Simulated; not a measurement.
# LiPb: energies, forces and stress near the listed structure

A set of self-consistent runs on LiPb under moves of single atoms, further strains and shifts, distortions that keep the symmetry, other functionals, to map its energy surface near the listed cell.

Program: an electronic-structure code. Level of theory: DFT PBEsol, scalar-relativistic, plane waves, PAW. These are calculated values, not measurements.

1 further run of the same task is left out (set aside as unsound or not needed).

**1. The starting structure**

It takes space group R-3m (No. 166, trigonal). The conventional cell has a = 4.987 Å, b = 4.987 Å, c = 6.188 Å, α = 90.00°, β = 90.00°, γ = 120.00°. Around Li (site symmetry -3m) lie 8 Pb at 3.06 to 3.09 Å. Around Pb (site symmetry -3m) lie 8 Li at 3.06 to 3.09 Å.

As a file:

```cif
data_structure
_symmetry_space_group_name_H-M 'R-3m:H'
_symmetry_Int_Tables_number 166
_cell_length_a 4.9870
_cell_length_b 4.9870
_cell_length_c 6.1880
_cell_angle_alpha 90.000
_cell_angle_beta 90.000
_cell_angle_gamma 120.000
_cell_volume 133.28
loop_
_atom_site_label
_atom_site_type_symbol
_atom_site_symmetry_multiplicity
_atom_site_Wyckoff_symbol
_atom_site_fract_x
_atom_site_fract_y
_atom_site_fract_z
_atom_site_occupancy
Li1 Li 3 b 0.33333 0.66667 0.16667 1
Pb1 Pb 3 a 0.00000 0.00000 0.00000 1
```

The structure comes from the Crystallography Open Database.

**2. A single atom displaced**

The change: atom 1 (Li) moved by 0.15 Å.

Contents of input.yaml:

```yaml
crystal:
  lattice:
    - [2.4935002839, 1.4396230601, 2.06267]
    - [-2.4935002839, 1.4396230601, 2.06267]
    - [0.0, -2.8792461203, 2.06267]
  atoms:
    - { symbol: Li, position: [0.4726634307, 0.4904095687, 0.5311432349] }
    - { symbol: Pb, position: [0.0, 0.0, 0.0] }
basis:
  ecutwfc: 420
kpoints:
  mp_grid: { grid: [12, 12, 12] }
hamiltonian:
  xc: pbesol
scf:
  occupations: { method: gaussian, width: 0.1 }
output:
  forces: true
  stress: true
  eigenvalues: true
```

Run with:

```
$ dft run input.yaml --threads 1 --pin off --max-ram 1331MiB --backend cpu --events-out ev --progress --plain --runs-dir out
```

Log, cut to the lines that bear on the results:

```text
Warning: RAYON_NUM_THREADS=1 ignored (pool sized by the plan → 1); use --threads N
[...]
Pseudopotentials: kind: paw
Pseudopotential: Li, paw, valence charge 3, recommended cutoff 420 eV (normal), Li.paw
Pseudopotential: Pb, paw, valence charge 14, recommended cutoff 420 eV (normal), Pb.paw
Functional definition: PBEsol
[...]
Crystal: 2 atoms, lattice volume = 44.426 Å³
Basis set: ecut = 420 eV, 871 PW (Γ), exchange–correlation on 48×48×48 points (8 copies of the dense FFT grid, shifted against one another)
Bands: 13, of which v1, the nominal top of the filled ones, is band 9 counted from 1 (8 counted from 0)
Symmetry: 1 space group operations
Space group: P1 (ITA 1), of the structure as read, at distance tolerance 3.5e-5 Å
k-points: 868 of 1728 (time reversal used)
[...]
SCF iter   1: F=—  HF=-11958.501142 eV  |F-HF|=—  |Δ(HF+E_count)|=         —  Δρ=2.06e-3  dr2=1.13e-3  ethr=1.77e-3  ⟨swp⟩=6.0  Hψ=64890  notcnv=0
[...]
SCF iter   7: F=-11958.499532 eV  HF=-11958.499532 eV  |F-HF|=7.69e-8  |Δ(HF+E_count)|=   1.72e-7  Δρ=8.94e-6  dr2=7.75e-8  ethr=5.88e-10  ⟨swp⟩=4.7  Hψ=51468  notcnv=0
[...]
SCF converged after 7 iterations
Free energy (F): -11958.499532 eV
[...]
E sigma→0 (E₀):  -11958.497436 eV
Entropy (-TS):   -0.004191 eV (-2.096 meV/atom)
Fermi energy:    8.097035 eV
[...]
--- Forces (eV/Å), atoms counted from 1 ---
  atom   1  Li     0.07100650     0.23122958     0.01873731
  atom   2  Pb    -0.07099683    -0.23119836    -0.01873470
[...]
--- Stress (GPa, compression-positive) ---
       -0.511289       0.041160      -0.093606
        0.041160      -0.311840       0.134379
       -0.093606       0.134379      -1.109076
  P = ⅓ Tr σ = -0.6441 GPa (-6.441 kbar)
--- Band table (eV; the first three rows and the last of 868) ---
  k-point 0: bands = ["-37.9510", "-8.7599", "-8.7597", "-8.5184", "-8.5158", "-8.5134", "-2.4175", "10.3094", "10.3164", "10.4141", "13.4701", "14.4639", "14.4897"]
[...]
```

Run time: 77 s. Hardware: 1 thread of an Arm CPU, shared host; peak memory 0.84 GiB.

Sizes of the forces (eV/Å): Li1 0.24, Pb2 0.24.

**3. A distortion that keeps the symmetry**

Against the listed cell: strain xx, yy, zz, yz, xz, xy = -2.9, -2.9, +0.1, +0.0, +0.0, +0.0 %.

Contents of input.yaml:

```yaml
crystal:
  lattice:
    - [2.4218370857, 1.3982482934, 2.0652689642]
    - [-2.4218370857, 1.3982482934, 2.0652689642]
    - [0.0, -2.7964965868, 2.0652689642]
  atoms:
    - { symbol: Li, position: [0.5, 0.5, 0.5] }
    - { symbol: Pb, position: [0.0, 0.0, 0.0] }
basis:
  ecutwfc: 420
kpoints:
  mp_grid: { grid: [12, 12, 12] }
hamiltonian:
  xc: pbesol
scf:
  occupations: { method: gaussian, width: 0.1 }
output:
  forces: true
  stress: true
  eigenvalues: true
```

Run with:

```
$ dft run input.yaml --threads 1 --pin off --max-ram 1331MiB --backend cpu --events-out ev --progress --plain --runs-dir out
```

Log, cut to the lines that bear on the results:

```text
Warning: RAYON_NUM_THREADS=1 ignored (pool sized by the plan → 1); use --threads N
[...]
[... 4 set-up lines as earlier in the session ...]
[...]
Crystal: 2 atoms, lattice volume = 41.962 Å³
Basis set: ecut = 420 eV, 811 PW (Γ), exchange–correlation on 48×48×48 points (8 copies of the dense FFT grid, shifted against one another)
Bands: 13, of which v1, the nominal top of the filled ones, is band 9 counted from 1 (8 counted from 0)
Symmetry: 12 space group operations
Space group: R-3m (ITA 166), of the structure as read, at distance tolerance 3.5e-5 Å
k-points: 189 of 1728
[...]
SCF iter   1: F=—  HF=-11958.509461 eV  |F-HF|=—  |Δ(HF+E_count)|=         —  Δρ=2.28e-3  dr2=1.29e-3  ethr=1.77e-3  ⟨swp⟩=6.0  Hψ=14238  notcnv=0
[...]
SCF iter   7: F=-11958.507753 eV  HF=-11958.507753 eV  |F-HF|=2.08e-8  |Δ(HF+E_count)|=   1.40e-7  Δρ=4.68e-6  dr2=2.08e-8  ethr=5.88e-10  ⟨swp⟩=6.6  Hψ=10505  notcnv=0
[...]
SCF converged after 7 iterations
Free energy (F): -11958.507753 eV
[...]
E sigma→0 (E₀):  -11958.505448 eV
Entropy (-TS):   -0.004611 eV (-2.305 meV/atom)
Fermi energy:    8.792624 eV
[...]
--- Forces (eV/Å), atoms counted from 1 ---
  atom   1  Li     0.00000000     0.00000000     0.00000000
  atom   2  Pb    -0.00000000    -0.00000000    -0.00000000
[...]
--- Stress (GPa, compression-positive) ---
        1.927190      -0.000000      -0.000000
       -0.000000       1.927190      -0.000000
        0.000000       0.000000       0.369650
  P = ⅓ Tr σ = 1.4080 GPa (14.080 kbar)
--- Band table (eV; the first three rows and the last of 189) ---
  k-point 0: bands = ["-37.2343", "-8.1426", "-8.1426", "-7.8538", "-7.8538", "-7.8454", "-2.0307", "10.9944", "10.9944", "11.3053", "14.7074", "15.3643", "15.3643"]
[...]
```

Wall time 9.8 s (1 thread of an Arm CPU, shared host); peak memory 0.39 GiB.

**4. Functional and cell changed: PBE**

Against the listed cell: strain xx, yy, zz, yz, xz, xy = +2.6, +2.6, +2.6, +0.0, +0.0, +0.0 %.

Contents of input.yaml:

```yaml
crystal:
  lattice:
    - [2.5588050563, 1.477326788, 2.1166913273]
    - [-2.5588050563, 1.477326788, 2.1166913273]
    - [0.0, -2.9546535762, 2.1166913273]
  atoms:
    - { symbol: Li, position: [0.5, 0.5, 0.5] }
    - { symbol: Pb, position: [0.0, 0.0, 0.0] }
basis:
  ecutwfc: 420
kpoints:
  mp_grid: { grid: [12, 12, 12] }
hamiltonian:
  xc: pbe
scf:
  occupations: { method: gaussian, width: 0.1 }
output:
  forces: true
  stress: true
  eigenvalues: true
```

Run with:

```
$ dft run input.yaml --threads 1 --pin off --max-ram 1331MiB --backend cpu --events-out ev --progress --plain --runs-dir out
```

Log, cut to the lines that bear on the results:

```text
Warning: RAYON_NUM_THREADS=1 ignored (pool sized by the plan → 1); use --threads N
[...]
[... 3 set-up lines as earlier in the session ...]
Functional definition: PBE
[...]
Crystal: 2 atoms, lattice volume = 48.009 Å³
Basis set: ecut = 420 eV, 925 PW (Γ), exchange–correlation on 50×50×50 points (8 copies of the dense FFT grid, shifted against one another)
Bands: 13, of which v1, the nominal top of the filled ones, is band 9 counted from 1 (8 counted from 0)
[... 1 set-up line as earlier in the session ...]
Space group: R-3m (ITA 166), of the structure as read, at distance tolerance 3.6e-5 Å
k-points: 189 of 1728
[...]
SCF iter   1: F=—  HF=-12111.635048 eV  |F-HF|=—  |Δ(HF+E_count)|=         —  Δρ=6.04e-4  dr2=7.61e-5  ethr=1.77e-3  ⟨swp⟩=6.0  Hψ=13914  notcnv=0
[...]
SCF iter   6: F=-12111.634390 eV  HF=-12111.634390 eV  |F-HF|=6.73e-9  |Δ(HF+E_count)|=   3.55e-8  Δρ=2.90e-6  dr2=7.89e-9  ethr=5.28e-10  ⟨swp⟩=4.4  Hψ=10978  notcnv=0
[...]
SCF converged after 6 iterations
Free energy (F): -12111.634390 eV
[...]
E sigma→0 (E₀):  -12111.632021 eV
Entropy (-TS):   -0.004738 eV (-2.369 meV/atom)
Fermi energy:    7.352505 eV
[...]
--- Forces (eV/Å), atoms counted from 1 ---
  atom   1  Li    -0.00000000     0.00000000     0.00000000
  atom   2  Pb     0.00000000     0.00000000    -0.00000000
[...]
--- Stress (GPa, compression-positive) ---
       -1.313896       0.000000       0.000000
        0.000000      -1.313896       0.000000
        0.000000       0.000000      -1.665291
  P = ⅓ Tr σ = -1.4310 GPa (-14.310 kbar)
--- Band table (eV; the first three rows and the last of 189) ---
  k-point 0: bands = ["-39.4104", "-9.4744", "-9.4744", "-9.2881", "-9.2881", "-9.2868", "-2.7560", "9.4888", "9.4888", "9.5800", "12.0651", "13.5651", "13.5651"]
[...]
```

It took 12 s on 1 thread of an Arm CPU, shared host; peak memory 0.41 GiB.

**5. A distortion that keeps the symmetry**

What differs from the listed cell: strain xx, yy, zz, yz, xz, xy = -1.7, -1.7, +1.3, +0.0, +0.0, +0.0 %.

Contents of input.yaml:

```yaml
crystal:
  lattice:
    - [2.4517341541, 1.4155093738, 2.0900003775]
    - [-2.4517341541, 1.4155093738, 2.0900003775]
    - [0.0, -2.8310187478, 2.0900003775]
  atoms:
    - { symbol: Li, position: [0.5, 0.5, 0.5] }
    - { symbol: Pb, position: [0.0, 0.0, 0.0] }
basis:
  ecutwfc: 420
kpoints:
  mp_grid: { grid: [12, 12, 12] }
hamiltonian:
  xc: pbesol
scf:
  occupations: { method: gaussian, width: 0.1 }
output:
  forces: true
  stress: true
  eigenvalues: true
```

Run with:

```
$ dft run input.yaml --threads 1 --pin off --max-ram 1331MiB --backend cpu --events-out ev --progress --plain --runs-dir out
```

Log, cut to the lines that bear on the results:

```text
Warning: RAYON_NUM_THREADS=1 ignored (pool sized by the plan → 1); use --threads N
[...]
[... 4 set-up lines as earlier in the session ...]
[...]
Crystal: 2 atoms, lattice volume = 43.519 Å³
Basis set: ecut = 420 eV, 847 PW (Γ), exchange–correlation on 48×48×48 points (8 copies of the dense FFT grid, shifted against one another)
Bands: 13, of which v1, the nominal top of the filled ones, is band 9 counted from 1 (8 counted from 0)
[... 2 set-up lines as earlier in the session ...]
k-points: 189 of 1728
[...]
SCF iter   1: F=—  HF=-11958.516026 eV  |F-HF|=—  |Δ(HF+E_count)|=         —  Δρ=2.13e-3  dr2=1.14e-3  ethr=1.77e-3  ⟨swp⟩=6.0  Hψ=14172  notcnv=0
[...]
SCF iter   7: F=-11958.514375 eV  HF=-11958.514375 eV  |F-HF|=2.61e-8  |Δ(HF+E_count)|=   1.48e-7  Δρ=5.10e-6  dr2=2.59e-8  ethr=5.88e-10  ⟨swp⟩=6.6  Hψ=10390  notcnv=0
[...]
SCF converged after 7 iterations
Free energy (F): -11958.514375 eV
[...]
E sigma→0 (E₀):  -11958.512106 eV
Entropy (-TS):   -0.004538 eV (-2.269 meV/atom)
Fermi energy:    8.340656 eV
[...]
--- Forces (eV/Å), atoms counted from 1 ---
  atom   1  Li     0.00000000     0.00000000    -0.00000000
  atom   2  Pb    -0.00000000     0.00000000    -0.00000000
[...]
--- Stress (GPa, compression-positive) ---
        0.457998       0.000000       0.000000
        0.000000       0.457998       0.000000
        0.000000       0.000000      -0.975635
  P = ⅓ Tr σ = -0.0199 GPa (-0.199 kbar)
--- Band table (eV; the first three rows and the last of 189) ---
  k-point 0: bands = ["-37.6904", "-8.5371", "-8.5371", "-8.2800", "-8.2800", "-8.2727", "-2.2770", "10.5145", "10.5145", "10.8191", "13.9249", "14.8173", "14.8173"]
[...]
```

Wall time 9.7 s (1 thread of an Arm CPU, shared host); peak memory 0.4 GiB.

**6. The same system, input altered**

Changes to input.yaml since step 5:

```diff
@@ -11,3 +11,3 @@
 kpoints:
-  mp_grid: { grid: [12, 12, 12] }
+  mp_grid: { grid: [0, 12, 12] }
 hamiltonian:
@@ -16,5 +16,6 @@
   occupations: { method: gaussian, width: 0.1 }
+  max_iter: 60
 output:
   forces: true
+  eigenvalues: true
   stress: true
-  eigenvalues: true
```

Run with:

```
$ dft run input.yaml --threads 1 --pin off --max-ram 1331MiB --backend cpu --events-out ev --progress --plain --runs-dir out
```

Log:

```text
Error: invalid value for `kpoints.mp_grid.grid`: each dimension must be in 1..=255
```

It took 0.18 s on 1 thread, shared host; peak memory 0.09 GiB.

**7. What went wrong**

The run ended at the input check. The line that matters: «invalid value for `kpoints.mp_grid.grid`: each dimension must be in 1..=255»

Look at the input: kpoints.mp_grid.grid is [0, 12, 12]. No mesh follows from the k-point block as it stands.

What to do: set kpoints.mp_grid.grid to [12, 12, 12].

**8. Summary of results**

| step | case | energy (meV/atom) | pressure (GPa) | largest force (eV/Å) | gap on the mesh (eV) |
| --- | --- | --- | --- | --- | --- |
| 2 | a single atom displaced | +0.0 | -0.6 | 0.24 | 0.00 |
| 3 | a distortion that keeps the symmetry | -4.0 | 1.4 | 0.00 | 0.00 |
| 4 | functional and cell changed: PBE | n/a | -1.4 | 0.00 | 0.00 |
| 5 | a distortion that keeps the symmetry | -7.3 | 0.0 | 0.00 | 0.00 |

Energies are counted from step 2, with the smearing taken to zero. Other atoms or functionals have another zero of energy (n/a). A gap of 0.00 means none on the mesh at this level.

In words: Among the distorted cells of the listed formula and level the largest force, 0.24 eV/Å, comes in step 2, shared by 2 atoms. The distorted cells of the listed formula and level show no gap on the mesh. The runs treat Pb without spin-orbit coupling.
